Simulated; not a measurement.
**CaSi2Ni2: structure and electronic properties**

This session takes CaSi2Ni2 and sets out to relax cell and atoms and see whether it has a gap, which orbitals make up the states near it and how charge is shared.

A COD entry behind a cell of this session may itself be a prediction, so a difference from it is no test against experiment.

Computed with an electronic-structure code (DFT PBEsol, scalar-relativistic, plane waves, PAW, unless a step's input says otherwise).

**1. The system as given**

Symmetry: I4/mmm, No. 139, tetragonal system. Conventional cell: a = 3.987 Å, b = 3.987 Å, c = 9.672 Å, α = 90.00°, β = 90.00°, γ = 90.00°. Around Ca (site symmetry 4/mmm) lie 8 Si at 3.08 Å and 8 Ni at 3.13 Å. Si (site symmetry 4mm) is surrounded by 4 Ni at 2.31 Å and 1 Si at 2.49 Å and 4 Ca at 3.08 Å. Around Ni (site symmetry -4m2) lie 4 Si at 2.31 Å.

As a file:

```cif
data_structure
_symmetry_space_group_name_H-M 'I4/mmm'
_symmetry_Int_Tables_number 139
_cell_length_a 3.9870
_cell_length_b 3.9870
_cell_length_c 9.6720
_cell_angle_alpha 90.000
_cell_angle_beta 90.000
_cell_angle_gamma 90.000
_cell_volume 153.75
loop_
_atom_site_label
_atom_site_type_symbol
_atom_site_symmetry_multiplicity
_atom_site_Wyckoff_symbol
_atom_site_fract_x
_atom_site_fract_y
_atom_site_fract_z
_atom_site_occupancy
Ca1 Ca 2 a 0.00000 0.00000 0.00000 1
Si1 Si 4 e 0.00000 0.00000 0.37110 1
Ni1 Ni 4 d 0.50000 0.00000 0.25000 1
```

The structure comes from the Crystallography Open Database.

**2. Quick check of gap, pressure and forces**

input.yaml reads:

```yaml
crystal:
  lattice:
    - [-1.9935, 1.9935, 4.836]
    - [1.9935, -1.9935, 4.836]
    - [1.9935, 1.9935, -4.836]
  atoms:
    - { symbol: Ca, position: [0.0, 0.0, 0.0] }
    - { symbol: Si, position: [0.3711, 0.3711, 0.0] }
    - { symbol: Si, position: [0.6289, 0.6289, 0.0] }
    - { symbol: Ni, position: [0.25, 0.75, 0.5], spin: 2.0 }
    - { symbol: Ni, position: [0.75, 0.25, 0.5], spin: 2.0 }
basis:
  ecutwfc: 420
kpoints:
  mp_grid: { grid: [6, 6, 6] }
hamiltonian:
  xc: pbesol
scf:
  occupations: { method: gaussian, width: 0.1 }
  lower_state_search: "off"
output:
  forces: true
  stress: true
  eigenvalues: true
  populations: true
magnetization:
  spin_polarized: true
```

The run is started by

```
$ dft run input.yaml --threads 1 --pin off --max-ram 2560MiB --backend cpu --events-out ev --progress --plain --runs-dir out
```

The log of the run, shortened:

```text
[...]
SCF converged after 15 iterations
Magnetization: 0.0000 μB (27.0000 up, 27.0000 down)
Absolute magnetization: 0.0000 μB (∫|ρ↑−ρ↓|, with the PAW one-centre terms)
Spin contamination: 0.0000 ħ² per cell (⟨S²⟩ above its minimum at these occupations)
Per-site moments (μB) at R_I (Å): [(1.6060963115593595e-7, 1.2715707933916829), (-3.4712617132784175e-8, 0.9537529182810878), (-3.471261713475882e-8, 0.9537529182810878), (2.728749952822451e-7, 0.9537529182810878), (2.7287499526024065e-7, 0.9537529182810878)]
Free energy (F): -14650.127013 eV
[...]
E sigma→0 (E₀):  -14650.121509 eV
Entropy (-TS):   -0.011007 eV (-2.201 meV/atom)
Fermi energy:    11.466766 eV
[...]
  atom   2  Si     0.00000000     0.00000000    -0.38033668
  atom   3  Si     0.00000000     0.00000000     0.38033668
  atom   4  Ni     0.00000000     0.00000000     0.00000000
  atom   5  Ni     0.00000000     0.00000000     0.00000000
[...]
--- Stress (GPa, compression-positive) ---
       -4.175280       0.000000       0.000000
        0.000000      -4.175280      -0.000000
        0.000000       0.000000      -3.799276
  P = ⅓ Tr σ = -4.0499 GPa (-40.499 kbar)
--- Band table (eV; the first three rows and the last of 60) ---
[...]
--- Löwdin populations: 5 sites ---
  site symbol       q [e]    m [muB]
     0     Ca      8.4044     0.0000
     1     Si      4.7678     0.0000
     2     Si      4.7678     0.0000
     3     Ni     17.5909     0.0000
     4     Ni     17.5909     0.0000
  spilling = 0.016264 (of n_electrons = 54.000000)
```

Wall time 20 s (1 thread of Arm Neoverse V1, shared host); peak memory 0.44 GiB.

Site by site:

```csv
atom,Löwdin electrons
Ca1,8.40
Si2,4.77
Si3,4.77
Ni4,17.59
Ni5,17.59
```

The Löwdin counts miss 0.88 of the 54 electrons, which the atomic orbitals do not span, so they are no charges.

Read-out: pressure -4.0 GPa, largest force 0.38 eV/Å, gap on this mesh none (metal). By this gap the next run takes a mesh of 12×12×12.

[end of part 1 of 3]
